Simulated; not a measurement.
# ScCu3: a relaxation

Aim: relax the cell and atoms of ScCu3.

Computed with an electronic-structure code (DFT LDA, scalar-relativistic, plane waves, PAW, unless a step's input says otherwise).

2 further runs of the same task are left out: 2 set aside as unsound or not needed.

### Step 1. The structure to begin with

Symmetry: Fm-3m, No. 225, cubic system. Conventional cell: a = 6.067 Å, b = 6.067 Å, c = 6.067 Å, α = 90.00°, β = 90.00°, γ = 90.00°. Sc (site symmetry m-3m) has 8 Cu at 2.63 Å as nearest neighbours. Around Cu (site symmetry m-3m) lie 8 Cu at 2.63 Å. Cu (site symmetry -43m) is surrounded by 4 Sc at 2.63 Å and 4 Cu at 2.63 Å.

Structure file:

```cif
data_structure
_symmetry_space_group_name_H-M 'Fm-3m'
_symmetry_Int_Tables_number 225
_cell_length_a 6.0669
_cell_length_b 6.0669
_cell_length_c 6.0669
_cell_angle_alpha 90.000
_cell_angle_beta 90.000
_cell_angle_gamma 90.000
_cell_volume 223.31
loop_
_atom_site_label
_atom_site_type_symbol
_atom_site_symmetry_multiplicity
_atom_site_Wyckoff_symbol
_atom_site_fract_x
_atom_site_fract_y
_atom_site_fract_z
_atom_site_occupancy
Sc1 Sc 4 a 0.00000 0.00000 0.00000 1
Cu1 Cu 4 b 0.50000 0.00000 0.00000 1
Cu2 Cu 8 c 0.25000 0.75000 0.75000 1
```

Source of the structure: the Materials Project (structure only).

### Step 2. Quick check of gap, pressure and forces

input.yaml reads:

```yaml
crystal:
  lattice:
    - [0.0, 3.0334723465, 3.0334723465]
    - [3.0334723465, 0.0, 3.0334723465]
    - [3.0334723465, 3.0334723465, 0.0]
  atoms:
    - { symbol: Sc, position: [0.0, 0.0, 0.0] }
    - { symbol: Cu, position: [0.5, 0.5, 0.5] }
    - { symbol: Cu, position: [0.25, 0.25, 0.25] }
    - { symbol: Cu, position: [0.75, 0.75, 0.75] }
basis:
  ecutwfc: 420
kpoints:
  mp_grid: { grid: [6, 6, 6] }
hamiltonian:
  xc: lda
scf:
  occupations: { method: gaussian, width: 0.1 }
output:
  forces: true
  stress: true
  eigenvalues: true
```

Output (excerpt; [...] marks lines left out):

```text
Warning: RAYON_NUM_THREADS=1 ignored (pool sized by the plan → 1); use --threads N
[...]
Pseudopotentials: kind: paw
Pseudopotential: Sc, paw, valence charge 11, recommended cutoff 420 eV (normal), Sc.paw
Pseudopotential: Cu, paw, valence charge 19, recommended cutoff 420 eV (normal), Cu.paw
Functional definition: SPW92
[...]
Crystal: 4 atoms, lattice volume = 55.828 Å³
Basis set: ecut = 420 eV, 1067 PW (Γ)
Bands: 41, of which v1, the nominal top of the filled ones, is band 34 counted from 1 (33 counted from 0)
Symmetry: 48 space group operations
Space group: Fm-3m (ITA 225), of the structure as read, at distance tolerance 3.8e-5 Å
k-points: 16 of 216
[...]
SCF iter   1: F=—  HF=-21756.745789 eV  |F-HF|=—  |Δ(HF+E_count)|=         —  Δρ=1.80e-2  dr2=8.10e-2  ethr=1.77e-3  ⟨swp⟩=4.4  Hψ=1989  notcnv=0
[...]
SCF iter   8: F=-21756.725640 eV  HF=-21756.725640 eV  |F-HF|=4.27e-9  |Δ(HF+E_count)|=   8.01e-8  Δρ=3.68e-6  dr2=7.35e-9  ethr=6.01e-11  ⟨swp⟩=3.8  Hψ=1991  notcnv=0
[...]
SCF converged after 8 iterations
Free energy (F): -21756.725640 eV
[...]
E sigma→0 (E₀):  -21756.719412 eV
Entropy (-TS):   -0.012456 eV (-3.114 meV/atom)
Fermi energy:    14.548635 eV
[...]
--- Forces (eV/Å), atoms counted from 1 ---
  atom   1  Sc    -0.00000000     0.00000000    -0.00000000
  atom   2  Cu     0.00000000    -0.00000000     0.00000000
  atom   3  Cu    -0.00000000     0.00000000     0.00000000
  atom   4  Cu     0.00000000     0.00000000     0.00000000
[...]
--- Stress (GPa, compression-positive) ---
       -7.148337      -0.000000       0.000000
       -0.000000      -7.148337       0.000000
        0.000000       0.000000      -7.148337
  P = ⅓ Tr σ = -7.1483 GPa (-71.483 kbar)
--- Band table (eV; the first three rows and the last of 16) ---
[...]
```

Wall time 3.1 s (1 thread of an Arm CPU, shared host); peak memory 0.33 GiB.

From the probe: pressure -7.1 GPa, largest force 0.00 eV/Å, gap on this mesh none (metal). The gap decides the next run's mesh: 12×12×12 points.

### Step 3. The relaxation

input.yaml: that of step 2 with these lines changed.

```diff
@@ -13,3 +13,3 @@
 kpoints:
-  mp_grid: { grid: [6, 6, 6] }
+  mp_grid: { grid: [12, 12, 12] }
 hamiltonian:
@@ -22 +22,6 @@
   eigenvalues: true
+relax:
+  adjacent_minimum: "off"
+  f_tol: 0.005
+  max_steps: 80
+  cell: { stress_tol: 0.05 }
```

Output:

```text
Warning: RAYON_NUM_THREADS=1 ignored (pool sized by the plan → 1); use --threads N
Engine: dft, aarch64-unknown-linux-gnu
[... 4 set-up lines as earlier in the session ...]
  exchange = slater_x
  correlation = pw_c
Crystal: 4 atoms, lattice volume = 55.828 Å³
Basis set: ecut = 420 eV, 1067 PW (Γ)
Bands: 41, of which v1, the nominal top of the filled ones, is band 34 counted from 1 (33 counted from 0)
[... 2 set-up lines as earlier in the session ...]
k-points: 72 of 1728
Non-local potential: Sc, projectors of the file, l = 0: 3, l = 1: 2, l = 2: 3, l = 3: 1
Non-local potential: Cu, projectors of the file, l = 0: 3, l = 1: 2, l = 2: 3, l = 3: 1
PAW form: soft (Blöchl's): semilocal exchange-correlation on the pseudo side does not see the compensation charge
PAW frozen core: Sc, regenerated for the run's functional, and the local potential with it (the file was generated under x = pbe(κ = 0.804, μ = 0.2195149727645171), c = pbe(β = 0.06672455060314922))
PAW frozen core: Cu, regenerated for the run's functional, and the local potential with it (the file was generated under x = pbe(κ = 0.804, μ = 0.2195149727645171), c = pbe(β = 0.06672455060314922))
PAW one-centre angular grid: Sc, 590 points (default); XC on 64 Gauss nodes
PAW one-centre angular grid: Cu, 590 points (default); XC on 64 Gauss nodes
Initial density: superposition of atomic densities (neutral atoms: chi_scale 0, normalization atom), corrected by the library's trained network
Initial wavefunctions: pseudopotential atomic-orbital guess
Functional: x = slater, c = lda
SCF iter   1: F=—  HF=-21756.751625 eV  |F-HF|=—  |Δ(HF+E_count)|=         —  Δρ=1.84e-2  dr2=8.54e-2  ethr=1.77e-3  ⟨swp⟩=4.5  Hψ=8961  notcnv=0
preconditioner: auto → Kerker (q_TF=auto, 2.819 Å⁻¹)  [metal: Δε(μ)=0.022 eV  Ē_g=9.695 eV  σ=0.100 eV  W_gap=0.12  n_scr=14 (ndim 8)  ℏωp=32.2 eV  f_vac=0.000  D(μ)=2.10/eV (n_scr^D=14)]
SCF iter   2: F=—  HF=-21756.731823 eV  |F-HF|=—  |Δ(HF+E_count)|=   1.98e-2  Δρ=2.81e-3  dr2=5.27e-3  ethr=1.26e-4  ⟨swp⟩=2.0  Hψ=5135  notcnv=0  defer=106
SCF iter   3: F=—  HF=-21756.730730 eV  |F-HF|=—  |Δ(HF+E_count)|=   1.09e-3  Δρ=2.26e-3  dr2=2.02e-3  ethr=7.74e-6  ⟨swp⟩=2.4  Hψ=4140  notcnv=0  defer=106
SCF iter   4: F=—  HF=-21756.730214 eV  |F-HF|=—  |Δ(HF+E_count)|=   5.16e-4  Δρ=3.44e-4  dr2=6.89e-5  ethr=2.97e-6  ⟨swp⟩=2.1  Hψ=4052  notcnv=0  defer=106
SCF iter   5: F=—  HF=-21756.730215 eV  |F-HF|=—  |Δ(HF+E_count)|=   1.01e-6  Δρ=2.83e-4  dr2=4.18e-5  ethr=1.01e-7  ⟨swp⟩=2.1  Hψ=4748  notcnv=0  defer=106
SCF iter   6: F=—  HF=-21756.730209 eV  |F-HF|=—  |Δ(HF+E_count)|=   5.81e-6  Δρ=1.37e-4  dr2=6.93e-6  ethr=6.14e-8  ⟨swp⟩=2.0  Hψ=3912  notcnv=0  defer=106
SCF iter   7: F=—  HF=-21756.730208 eV  |F-HF|=—  |Δ(HF+E_count)|=   1.01e-6  Δρ=1.40e-5  dr2=5.69e-8  ethr=1.47e-10  ⟨swp⟩=6.6  Hψ=13170  notcnv=0
SCF iter   8: F=-21756.730209 eV  HF=-21756.730209 eV  |F-HF|=3.69e-9  |Δ(HF+E_count)|=   1.04e-7  Δρ=3.89e-6  dr2=7.38e-9  ethr=8.36e-11  ⟨swp⟩=4.0  Hψ=9100  notcnv=0
SCF 1 converged in 8 iterations: F = -21756.730209 eV  dr2 = 7.38e-9
relax step   1: F+E_penalty+E_count = -21756.73020856 eV  Δ(F+E_penalty+E_count) = +0.000e0 eV  max|allowed force component| = 7.517e-18 eV/Å  Δτ_max = 0.0000 Å  P = -7.220 GPa  Ω = 55.828 Å³  (8 SCF iters, dr2 threshold 1.00e-7 eV, accepted)
Crystal: 4 atoms, lattice volume = 52.944 Å³
Basis set: ecut = 420 eV, 1037 PW (Γ)
Initial density: handed on by an earlier stage of this run
Initial wavefunctions: those handed on with the density
iter 1 solved again at ethr=6.44e-4 eV; its pass at ethr=3.10e-3 eV (dr2=4.38e-1 eV) is discarded
SCF iter   1: F=—  HF=-21756.873063 eV  |F-HF|=—  |Δ(HF+E_count)|=         —  Δρ=3.16e-2  dr2=4.39e-1  ethr=6.44e-4  ⟨swp⟩=1.0  Hψ=11984  notcnv=0
preconditioner: auto → Kerker (q_TF=auto, 2.845 Å⁻¹)  [metal: Δε(μ)=0.035 eV  Ē_g=9.819 eV  σ=0.100 eV  W_gap=0.20  n_scr=14 (ndim 8)  ℏωp=33.1 eV  f_vac=0.000  D(μ)=2.38/eV (n_scr^D=14)]
SCF iter   2: F=—  HF=-21756.821726 eV  |F-HF|=—  |Δ(HF+E_count)|=   5.13e-2  Δρ=7.34e-3  dr2=4.63e-2  ethr=6.44e-4  ⟨swp⟩=2.2  Hψ=4473  notcnv=0
SCF iter   3: F=—  HF=-21756.811371 eV  |F-HF|=—  |Δ(HF+E_count)|=   1.04e-2  Δρ=5.28e-3  dr2=2.13e-2  ethr=6.82e-5  ⟨swp⟩=1.2  Hψ=3555  notcnv=0
SCF iter   4: F=—  HF=-21756.808495 eV  |F-HF|=—  |Δ(HF+E_count)|=   2.88e-3  Δρ=1.18e-3  dr2=1.08e-3  ethr=3.13e-5  ⟨swp⟩=2.2  Hψ=3787  notcnv=0
SCF iter   5: F=—  HF=-21756.808595 eV  |F-HF|=—  |Δ(HF+E_count)|=   1.00e-4  Δρ=7.69e-4  dr2=1.98e-4  ethr=1.60e-6  ⟨swp⟩=2.0  Hψ=4155  notcnv=0
SCF iter   6: F=—  HF=-21756.808575 eV  |F-HF|=—  |Δ(HF+E_count)|=   2.02e-5  Δρ=2.00e-4  dr2=1.83e-5  ethr=2.90e-7  ⟨swp⟩=2.0  Hψ=4636  notcnv=0
SCF iter   7: F=—  HF=-21756.808580 eV  |F-HF|=—  |Δ(HF+E_count)|=   5.58e-6  Δρ=6.17e-5  dr2=3.03e-6  ethr=2.69e-8  ⟨swp⟩=2.0  Hψ=4132  notcnv=0
SCF iter   8: F=-21756.808580 eV  HF=-21756.808580 eV  |F-HF|=5.93e-9  |Δ(HF+E_count)|=   3.75e-7  Δρ=8.94e-6  dr2=3.00e-8  ethr=5.88e-10  ⟨swp⟩=5.9  Hψ=11159  notcnv=0
SCF 2 converged in 8 iterations: F = -21756.808580 eV  dr2 = 3.00e-8
relax step   2: F+E_penalty+E_count = -21756.80857984 eV  Δ(F+E_penalty+E_count) = -7.837e-2 eV  max|allowed force component| = 7.748e-17 eV/Å  Δτ_max = 0.0000 Å  P = -1.047 GPa  Ω = 52.944 Å³  energy of the carried Pulay correction = +1.146e-3 eV  (8 SCF iters, dr2 threshold 4.00e-7 eV, accepted)
Crystal: 4 atoms, lattice volume = 52.485 Å³
Basis set: ecut = 420 eV, 965 PW (Γ)
iter 1 solved again at ethr=1.67e-5 eV; its pass at ethr=3.10e-3 eV (dr2=1.14e-2 eV) is discarded
SCF iter   1: F=—  HF=-21756.811890 eV  |F-HF|=—  |Δ(HF+E_count)|=         —  Δρ=5.12e-3  dr2=1.15e-2  ethr=1.67e-5  ⟨swp⟩=1.0  Hψ=9490  notcnv=0
preconditioner: auto → Kerker (q_TF=auto, 2.849 Å⁻¹)  [metal: Δε(μ)=0.014 eV  Ē_g=10.023 eV  σ=0.100 eV  W_gap=0.08  n_scr=14 (ndim 8)  ℏωp=33.2 eV  f_vac=0.000  D(μ)=2.24/eV (n_scr^D=14)]
SCF iter   2: F=—  HF=-21756.810448 eV  |F-HF|=—  |Δ(HF+E_count)|=   1.44e-3  Δρ=1.14e-3  dr2=1.15e-3  ethr=1.67e-5  ⟨swp⟩=2.5  Hψ=3825  notcnv=0
SCF iter   3: F=—  HF=-21756.810163 eV  |F-HF|=—  |Δ(HF+E_count)|=   2.85e-4  Δρ=8.28e-4  dr2=5.38e-4  ethr=1.69e-6  ⟨swp⟩=2.1  Hψ=4183  notcnv=0
SCF iter   4: F=—  HF=-21756.810091 eV  |F-HF|=—  |Δ(HF+E_count)|=   7.22e-5  Δρ=2.14e-4  dr2=2.72e-5  ethr=7.91e-7  ⟨swp⟩=2.1  Hψ=3899  notcnv=0
SCF iter   5: F=—  HF=-21756.810105 eV  |F-HF|=—  |Δ(HF+E_count)|=   1.36e-5  Δρ=9.36e-5  dr2=3.36e-6  ethr=4.00e-8  ⟨swp⟩=2.0  Hψ=4154  notcnv=0
SCF iter   6: F=—  HF=-21756.810105 eV  |F-HF|=—  |Δ(HF+E_count)|=   8.43e-8  Δρ=4.20e-5  dr2=7.36e-7  ethr=4.94e-9  ⟨swp⟩=2.1  Hψ=4567  notcnv=0
SCF iter   7: F=-21756.810104 eV  HF=-21756.810105 eV  |F-HF|=2.52e-8  |Δ(HF+E_count)|=   1.64e-8  Δρ=7.07e-6  dr2=3.26e-8  ethr=5.88e-10  ⟨swp⟩=5.0  Hψ=10932  notcnv=0
SCF 3 converged in 7 iterations: F = -21756.810104 eV  dr2 = 3.26e-8
relax step   3: F+E_penalty+E_count = -21756.81010448 eV  Δ(F+E_penalty+E_count) = -1.525e-3 eV  max|allowed force component| = 6.650e-17 eV/Å  Δτ_max = 0.0000 Å  P = +0.124 GPa  Ω = 52.485 Å³  energy of the carried Pulay correction = +1.334e-3 eV  (7 SCF iters, dr2 threshold 4.00e-7 eV, accepted)
Crystal: 4 atoms, lattice volume = 52.533 Å³
iter 1 solved again at ethr=1.85e-7 eV; its pass at ethr=3.10e-3 eV (dr2=1.26e-4 eV) is discarded
SCF iter   1: F=—  HF=-21756.810118 eV  |F-HF|=—  |Δ(HF+E_count)|=         —  Δρ=5.39e-4  dr2=1.26e-4  ethr=1.85e-7  ⟨swp⟩=1.0  Hψ=9029  notcnv=0
preconditioner: auto → Kerker (q_TF=auto, 2.848 Å⁻¹)  [metal: Δε(μ)=0.005 eV  Ē_g=10.052 eV  σ=0.100 eV  W_gap=0.03  n_scr=14 (ndim 8)  ℏωp=33.2 eV  f_vac=0.000  D(μ)=2.21/eV (n_scr^D=14)]
SCF iter   2: F=—  HF=-21756.810111 eV  |F-HF|=—  |Δ(HF+E_count)|=   7.22e-6  Δρ=1.15e-4  dr2=1.15e-5  ethr=1.85e-7  ⟨swp⟩=2.6  Hψ=3924  notcnv=0
SCF iter   3: F=—  HF=-21756.810104 eV  |F-HF|=—  |Δ(HF+E_count)|=   7.18e-6  Δρ=8.50e-5  dr2=5.64e-6  ethr=1.69e-8  ⟨swp⟩=2.2  Hψ=4226  notcnv=0
SCF iter   4: F=—  HF=-21756.810103 eV  |F-HF|=—  |Δ(HF+E_count)|=   7.43e-7  Δρ=2.26e-5  dr2=2.67e-7  ethr=8.29e-9  ⟨swp⟩=2.4  Hψ=4090  notcnv=0
SCF iter   5: F=—  HF=-21756.810103 eV  |F-HF|=—  |Δ(HF+E_count)|=   5.68e-8  Δρ=1.03e-5  dr2=4.02e-8  ethr=3.93e-10  ⟨swp⟩=2.0  Hψ=4178  notcnv=0
SCF iter   6: F=-21756.810103 eV  HF=-21756.810103 eV  |F-HF|=7.55e-9  |Δ(HF+E_count)|=   2.27e-9  Δρ=4.24e-6  dr2=7.85e-9  ethr=5.68e-11  ⟨swp⟩=4.0  Hψ=9233  notcnv=0
SCF 4 converged in 6 iterations: F = -21756.810103 eV  dr2 = 7.85e-9
relax step   4: F+E_penalty+E_count = -21756.81010320 eV  Δ(F+E_penalty+E_count) = +1.279e-6 eV  max|allowed force component| = 6.881e-17 eV/Å  Δτ_max = 0.0000 Å  P = -0.001 GPa  Ω = 52.533 Å³  energy of the carried Pulay correction = +1.314e-3 eV  (6 SCF iters, dr2 threshold 3.86e-8 eV, accepted)
Initial wavefunctions: pseudopotential atomic-orbital guess (no wavefunctions were taken with the density)
iter 1 solved again at ethr=3.32e-9 eV; its pass at ethr=3.10e-3 eV (dr2=2.25e-6 eV) is discarded
SCF iter   1: F=—  HF=-21756.808870 eV  |F-HF|=—  |Δ(HF+E_count)|=         —  Δρ=1.29e-4  dr2=1.12e-6  ethr=3.32e-9  ⟨swp⟩=3.7  Hψ=17815  notcnv=0
preconditioner: auto → Kerker (q_TF=auto, 2.848 Å⁻¹)  [metal: Δε(μ)=0.010 eV  Ē_g=10.048 eV  σ=0.100 eV  W_gap=0.06  n_scr=14 (ndim 8)  ℏωp=33.2 eV  f_vac=0.000  D(μ)=2.21/eV (n_scr^D=14)]
SCF iter   2: F=—  HF=-21756.808870 eV  |F-HF|=—  |Δ(HF+E_count)|=   6.03e-8  Δρ=6.37e-5  dr2=2.61e-7  ethr=1.64e-9  ⟨swp⟩=1.0  Hψ=2952  notcnv=0
SCF iter   3: F=—  HF=-21756.808870 eV  |F-HF|=—  |Δ(HF+E_count)|=   1.20e-8  Δρ=1.82e-5  dr2=5.45e-8  ethr=3.84e-10  ⟨swp⟩=2.0  Hψ=4006  notcnv=0
SCF iter   4: F=—  HF=-21756.808870 eV  |F-HF|=—  |Δ(HF+E_count)|=   1.60e-8  Δρ=1.63e-6  dr2=1.08e-9  ethr=8.01e-11  ⟨swp⟩=2.0  Hψ=4727  notcnv=0
SCF iter   5: F=—  HF=-21756.808870 eV  |F-HF|=—  |Δ(HF+E_count)|=  2.55e-10  Δρ=7.73e-7  dr2=1.75e-10  ethr=1.59e-12  ⟨swp⟩=2.8  Hψ=4740  notcnv=0
SCF iter   6: F=—  HF=-21756.808870 eV  |F-HF|=—  |Δ(HF+E_count)|=  3.64e-12  Δρ=2.73e-7  dr2=2.81e-11  ethr=1.00e-12  ⟨swp⟩=4.2  Hψ=10393  notcnv=0
SCF iter   7: F=-21756.808870 eV  HF=-21756.808870 eV  |F-HF|=7.28e-12  |Δ(HF+E_count)|=  1.46e-11  Δρ=1.11e-7  dr2=2.04e-12  ethr=1.00e-12  ⟨swp⟩=3.8  Hψ=8580  notcnv=0
SCF 5 converged in 7 iterations: F = -21756.808870 eV  dr2 = 2.04e-12
relax step   5: F+E_penalty+E_count = -21756.80887028 eV  Δ(F+E_penalty+E_count) = +1.233e-3 eV  max|allowed force component| = 7.055e-17 eV/Å  Δτ_max = 0.0000 Å  P = -0.005 GPa  Ω = 52.533 Å³  stress off target by 5.22e-3 GPa  SCF on the basis re-selected at this cell (its energy is not comparable with the rows above)  (7 SCF iters)
basis re-selected at this cell: Δ(F+E_penalty+E_count) = +1.233e-3 eV, ΔP = -0.004 GPa vs the last step (what re-selecting the basis moved, of the pressure what is left beyond the Pulay correction that the steps carried, after the strain that the cell walked since its last selection, with what the two solves' SCF thresholds leave and, on support functions, any second-order correction that the steps lacked; it is no measure of the basis error at this ecutwfc). This SCF's stress stands 5.22e-3 GPa from its target on what of the cell is left free (relax.cell.stress_tol is 5.00e-2 GPa) and its largest allowed force component is 7.05e-17 eV/Å (relax.f_tol is 5.00e-3 eV/Å): within both
SCF converged after 7 iterations
Free energy (F): -21756.808870 eV
Harris-Foulkes:  -21756.808870 eV  (|F-HF|=7.28e-12)
Internal energy: -21756.797810 eV  (E = F + TS)
E sigma→0 (E₀):  -21756.803340 eV
Entropy (-TS):   -0.011061 eV (-2.765 meV/atom)
Fermi energy:    15.654814 eV
--- Per-component energies (eV) ---
  E_band       = -1246.699598
  E_kinetic    = 1168.154474
  E_local      = -13716.864052  (includes V_loc(G=0)·N_el)
  E_nonlocal   = 1259.284792
  E_hartree    = 5991.288204
  E_xc         = -374.051692
  E_vxc        = -479.978593  (∫ρ·V_xc dr)
  E_paw        = -5682.391565  (= ΣΔE_a)
  E_vpaw       = -1459.873283  (= ΣTr[D̂ρ^β])
  E_aug_tail   = 0.000691  (compensation charges beyond the density's cutoff)
  E_ewald      = -10403.872564
  E_core_change = 1.653903  (= ΣΔE_core)
  E_smearing   = -0.011061  (= −TS)
  E_closure    = -0.000000  (closes the sum)
  Σ components = -21756.808870   (vs F -21756.808870, Δ=0.00e0)
--- Forces (eV/Å), atoms counted from 1 ---
  atom   1  Sc    -0.00000000     0.00000000     0.00000000
  atom   2  Cu     0.00000000    -0.00000000    -0.00000000
  atom   3  Cu     0.00000000    -0.00000000    -0.00000000
  atom   4  Cu    -0.00000000     0.00000000     0.00000000
  max |Σ_I F_I| component: 6.94e-18 eV/Å
--- Stress (GPa, compression-positive) ---
       -0.005217       0.000000       0.000000
        0.000000      -0.005217       0.000000
        0.000000      -0.000000      -0.005217
  P = ⅓ Tr σ = -0.0052 GPa (-0.052 kbar)
--- Band table (eV; the first three rows and the last of 72) ---
  k-point 0: bands = ["-96.5617", "-96.5601", "-96.2497", "-54.3746", "-54.3746", "-54.3746", "-54.3684", "-54.3684", "-54.3684", "-54.0539", "-54.0539", "-54.0539", "-32.9424", "-11.9148", "-11.9148", "-11.9148", "7.1517", "11.0523", "11.0523", "11.8145", "11.8145", "11.8145", "12.0716", "12.0716", "12.0716", "12.7039", "12.7039", "12.7039", "13.1207", "13.1207", "13.2585", "13.2585", "16.3943", "16.3943", "16.3943", "18.4412", "18.4412", "21.0571", "21.5396", "21.5396", "21.5396"]
  k-point 1: bands = ["-96.5616", "-96.5602", "-96.2497", "-54.3746", "-54.3745", "-54.3745", "-54.3685", "-54.3685", "-54.3683", "-54.0539", "-54.0539", "-54.0539", "-32.9422", "-11.9176", "-11.9151", "-11.9151", "7.2520", "11.0836", "11.0836", "11.7512", "11.8081", "11.8081", "12.0765", "12.0765", "12.1020", "12.6819", "12.6819", "12.7063", "13.1398", "13.1398", "13.2517", "13.2517", "16.1167", "16.3991", "16.3991", "18.3225", "18.3225", "21.1737", "21.2835", "21.7112", "21.7112"]
  k-point 2: bands = ["-96.5615", "-96.5603", "-96.2497", "-54.3746", "-54.3743", "-54.3743", "-54.3688", "-54.3688", "-54.3683", "-54.0540", "-54.0538", "-54.0538", "-32.9416", "-11.9251", "-11.9160", "-11.9160", "7.5475", "11.1741", "11.1741", "11.6422", "11.7992", "11.7992", "12.0815", "12.0815", "12.1175", "12.6195", "12.6195", "12.6990", "13.1821", "13.1821", "13.2396", "13.2396", "15.4452", "16.3927", "16.3927", "18.0898", "18.0898", "20.4997", "21.5242", "22.0955", "22.0955"]
  k-point 71: bands = ["-96.5609", "-96.5609", "-96.2499", "-54.3781", "-54.3757", "-54.3720", "-54.3720", "-54.3661", "-54.3660", "-54.0542", "-54.0542", "-54.0530", "-32.9381", "-11.9407", "-11.9407", "-11.9276", "10.5909", "10.8172", "10.8172", "11.4321", "11.9766", "12.0358", "12.0358", "12.2742", "12.2742", "12.3737", "12.5758", "12.8516", "13.1629", "13.1629", "13.4976", "13.6778", "14.2313", "14.2495", "14.2495", "17.7973", "17.7973", "18.2816", "18.5870", "19.4814", "24.3407"]
--- Relaxed structure (4 steps of the walk, 4 accepted, 1 SCFs on fresh bases) ---
  F+E_penalty+E_count = -21756.80887028 eV   max|allowed force component| = 7.055e-17 eV/Å   (the final SCF, on the basis selected at the relaxed cell)
  cell:  # Å, volume = 52.5332 Å³
    - [7.57936589893219e-34, 2.9725872526782644, 2.9725872526782644]
    - [2.9725872526782644, 1.4330733842518863e-34, 2.9725872526782644]
    - [2.9725872526782644, 2.9725872526782644, -5.764139612213135e-34]
  atoms:
    - { symbol: Sc, position: [4.918766325215804e-36, 2.0667085400066404e-36, -1.4218954755245686e-35] }
    - { symbol: Cu, position: [0.5, 0.5, 0.5] }
    - { symbol: Cu, position: [0.25, 0.25, 0.25] }
    - { symbol: Cu, position: [0.75, 0.75, 0.75] }
```

It took 52 s on 1 thread of an Arm CPU, shared host; peak memory 0.42 GiB.

The steps of the relaxation:

```csv
step,E - E(step 1) (eV/cell),largest force component (eV/Å),pressure (GPa),volume (Å³)
1,0.0000,0.0000,-7.22,55.83
2,-0.0784,0.0000,-1.05,52.94
3,-0.0799,0.0000,0.12,52.48
4,-0.0799,0.0000,0.00,52.53
5,-0.0787,0.0000,-0.01,52.53
```

Step 1 is the start. Step 5 repeats the geometry before it on a plane-wave basis chosen anew for that cell, so its energy need not be comparable with the rows above.

Lengths and angles in the start's conventional setting:

|  | before | after | change |
| --- | --- | --- | --- |
| a (Å) | 6.067 | 5.945 | -2.0 % |
| b (Å) | 6.067 | 5.945 | -2.0 % |
| c (Å) | 6.067 | 5.945 | -2.0 % |
| volume (Å³/atom) | 13.96 | 13.13 | -5.9 % |
| shortest distance (Å) | 2.627 | 2.574 | -2.0 % |
| space group (0.01 Å) | Fm-3m | Fm-3m | same |

The run keeps the 48 symmetry operations of the start, so it could not have lowered the symmetry.

### Step 4. What came out

| quantity | value |
| --- | --- |
| relaxed cell (conventional) | a = 5.945 Å, b = 5.945 Å, c = 5.945 Å, α = 90.00°, β = 90.00°, γ = 90.00° |
| space group (0.01 Å) | Fm-3m (No. 225) |
| volume | 13.13 Å³/atom |
| formation energy (elements from runs with the same settings, not shown) | -0.16 eV/atom |
| gap on the mesh | none (metal) |

The relaxed volume is 5.9 % smaller than at the start.
